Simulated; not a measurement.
Program: an electronic-structure code.

Input file:

```yaml
crystal:
  lattice:
    - [-2.456195, 4.254255, 5.40385]
    - [4.91239, 0.0, 5.40385]
    - [4.91239, 8.508509, 0.0]
  atoms:
    - { symbol: Si, position: [0.11171516, 0.54745455, 0.94356643] }
    - { symbol: Si, position: [0.3874763, 0.94428878, 0.03251877] }
    - { symbol: Si, position: [0.00410233, 0.01507027, 0.30606265] }
    - { symbol: O, position: [0.33039474, 0.47981532, 0.97159228] }
    - { symbol: O, position: [0.93690945, 0.51332825, 0.10053215] }
    - { symbol: O, position: [1.01251155, 0.21534007, 0.33576736] }
    - { symbol: O, position: [0.14265095, 0.01010966, 0.12711654] }
    - { symbol: O, position: [0.52009892, 1.05576781, 0.05952152] }
    - { symbol: O, position: [0.57313658, 0.31704221, 0.15758252] }
    - { symbol: Si, position: [0.10911677, 0.58175913, 0.45491119] }
    - { symbol: Si, position: [0.3920439, 0.93797701, 0.5114614] }
    - { symbol: Si, position: [-0.01206882, -0.01396082, 0.72964365] }
    - { symbol: O, position: [0.33286874, 0.46144026, 0.46821831] }
    - { symbol: O, position: [0.94794829, 0.49893522, 0.6081599] }
    - { symbol: O, position: [0.93711899, 0.15456602, 0.82484865] }
    - { symbol: O, position: [0.15718565, 0.04141917, 0.57978642] }
    - { symbol: O, position: [0.51985017, 1.02102719, 0.57308333] }
    - { symbol: O, position: [0.56489285, 0.31405157, 0.65339138] }
    - { symbol: Si, position: [0.63058485, 0.0678445, 0.18835739] }
    - { symbol: Si, position: [0.92316883, 0.45305338, 0.27894484] }
    - { symbol: Si, position: [0.50763068, 0.50078298, 0.51559762] }
    - { symbol: O, position: [0.78458257, 1.01417396, 0.31234588] }
    - { symbol: O, position: [0.44412986, -0.01013521, 0.33264584] }
    - { symbol: O, position: [0.43036189, 0.69602765, 0.58094971] }
    - { symbol: O, position: [0.69440976, 0.52367747, 0.36892883] }
    - { symbol: O, position: [0.06446724, 0.55832069, 0.3113057] }
    - { symbol: O, position: [0.095069, 0.8189311, 0.42505691] }
    - { symbol: Si, position: [0.56089271, 0.07919443, 0.70093855] }
    - { symbol: Si, position: [0.91680845, 0.39999732, 0.7869821] }
    - { symbol: Si, position: [0.51311142, 0.4999555, 0.02194138] }
    - { symbol: O, position: [0.7876817, 0.95898025, 0.71238508] }
    - { symbol: O, position: [0.39114693, 0.01911876, 0.8548505] }
    - { symbol: O, position: [0.4559841, 0.701998, 0.07858104] }
    - { symbol: O, position: [0.70009069, 0.5106569, 0.87124427] }
    - { symbol: O, position: [0.09414031, 0.41391214, 0.84602792] }
    - { symbol: O, position: [0.07224308, 0.77722264, 0.83993004] }
    - { symbol: Al, position: [-0.034748, -0.07021704, 0.05036447], spin: 0.1 }
magnetization:
  spin_polarized: true
basis:
  ecutwfc: 420.0
kpoints:
  mp_grid: { grid: [2, 2, 2] }
hamiltonian:
  xc: pbe
  dispersion: d3bj
  pseudopotentials: { kind: paw, paw: { folder: soft_1 } }
scf:
  occupations: { method: fermi_dirac, width: 0.05 }
  lower_state_search: "off"
  max_iter: 81
neb:
  images: 7
  f_tol: 0.05
  initial_path: idpp
  max_iterations: 8
  spring: 10.0
  final_atoms:
    - { symbol: Al, position: [0.17307689, 0.1565474, -0.08916577] }
    - { symbol: O, position: [0.05876191, 0.80004236, 0.90302711] }
    - { symbol: O, position: [0.02271201, 0.53588074, 0.79530836] }
    - { symbol: O, position: [0.63302724, 0.58048924, 0.84897381] }
    - { symbol: O, position: [0.42715172, 0.65859424, 0.10074955] }
    - { symbol: O, position: [0.46797702, 0.00678925, 0.88305248] }
    - { symbol: O, position: [0.84742053, 0.96382045, 0.71966632] }
    - { symbol: Si, position: [0.48290918, 0.49254729, 0.00638715] }
    - { symbol: Si, position: [0.85058514, 0.47226746, 0.75940784] }
    - { symbol: Si, position: [0.62350999, 0.05382438, 0.70822041] }
    - { symbol: O, position: [0.09875557, 0.81576551, 0.4023208] }
    - { symbol: O, position: [0.05170472, 0.54156587, 0.30166861] }
    - { symbol: O, position: [0.66623563, 0.51391725, 0.36791578] }
    - { symbol: O, position: [0.41916288, 0.68795764, 0.57849773] }
    - { symbol: O, position: [0.46160066, 0.02741378, 0.3632002] }
    - { symbol: O, position: [0.85390486, 0.98954011, 0.22243602] }
    - { symbol: Si, position: [0.48428602, 0.48917196, 0.51879233] }
    - { symbol: Si, position: [0.89559019, 0.44750526, 0.27519786] }
    - { symbol: Si, position: [0.62761462, 0.05671714, 0.20551953] }
    - { symbol: O, position: [0.54927898, 0.29614718, 0.65021531] }
    - { symbol: O, position: [0.57471485, 0.94881697, 0.60740214] }
    - { symbol: O, position: [0.18444612, 0.04263735, 0.61243104] }
    - { symbol: O, position: [0.84513634, 0.23836752, 0.80975958] }
    - { symbol: O, position: [0.89101471, 0.54678309, 0.57852934] }
    - { symbol: O, position: [0.29985455, 0.45278073, 0.47935108] }
    - { symbol: Si, position: [0.01585687, 0.02107455, 0.7788066] }
    - { symbol: Si, position: [0.40633398, 0.92599937, 0.54319038] }
    - { symbol: Si, position: [0.08763893, 0.58329128, 0.44242081] }
    - { symbol: O, position: [0.58361781, 0.28562176, 0.10958011] }
    - { symbol: O, position: [0.62136828, 0.90624913, 0.11692959] }
    - { symbol: O, position: [0.22709689, 0.0166511, 0.12612466] }
    - { symbol: O, position: [0.9714649, 0.20542973, 0.33429547] }
    - { symbol: O, position: [0.89956526, 0.51145473, 0.09958365] }
    - { symbol: O, position: [0.29594936, 0.45875029, 0.97296062] }
    - { symbol: Si, position: [0.03171455, 0.00915226, 0.27540872] }
    - { symbol: Si, position: [0.45157926, 0.8820802, 0.06033005] }
    - { symbol: Si, position: [0.07154439, 0.56104731, 0.94109665] }
  order_check: false
```

Command:

```bash
$ dft run input.yaml --threads 4 --pin off --max-ram 10240MiB --backend cpu --events-out ev --progress --plain --runs-dir out
```

Does this input run?

The program refused the input.

```
Error: 18 input errors — fix all and re-run
  1. invalid value for `neb.final_atoms`: atom 0 is Al but atom 0 of crystal.atoms is Si — the final endpoint must list the same atoms in the same order
  2. invalid value for `neb.final_atoms`: atom 1 is O but atom 1 of crystal.atoms is Si — the final endpoint must list the same atoms in the same order
  3. invalid value for `neb.final_atoms`: atom 2 is O but atom 2 of crystal.atoms is Si — the final endpoint must list the same atoms in the same order
  4. invalid value for `neb.final_atoms`: atom 7 is Si but atom 7 of crystal.atoms is O — the final endpoint must list the same atoms in the same order
  5. invalid value for `neb.final_atoms`: atom 8 is Si but atom 8 of crystal.atoms is O — the final endpoint must list the same atoms in the same order
  6. invalid value for `neb.final_atoms`: atom 10 is O but atom 10 of crystal.atoms is Si — the final endpoint must list the same atoms in the same order
  7. invalid value for `neb.final_atoms`: atom 11 is O but atom 11 of crystal.atoms is Si — the final endpoint must list the same atoms in the same order
[...]
 16. invalid value for `neb.final_atoms`: atom 34 is Si but atom 34 of crystal.atoms is O — the final endpoint must list the same atoms in the same order
 17. invalid value for `neb.final_atoms`: atom 35 is Si but atom 35 of crystal.atoms is O — the final endpoint must list the same atoms in the same order
 18. invalid value for `neb.final_atoms`: atom 36 is Si but atom 36 of crystal.atoms is Al — the final endpoint must list the same atoms in the same order
```

The PBE-D3(BJ) path search behind this (37 atoms in its input) lasted 0.03 s of wall time on 4 threads of Intel Xeon Platinum 8259CL (Skylake/Cascade Lake). The host was shared with other jobs. The program was a development build.
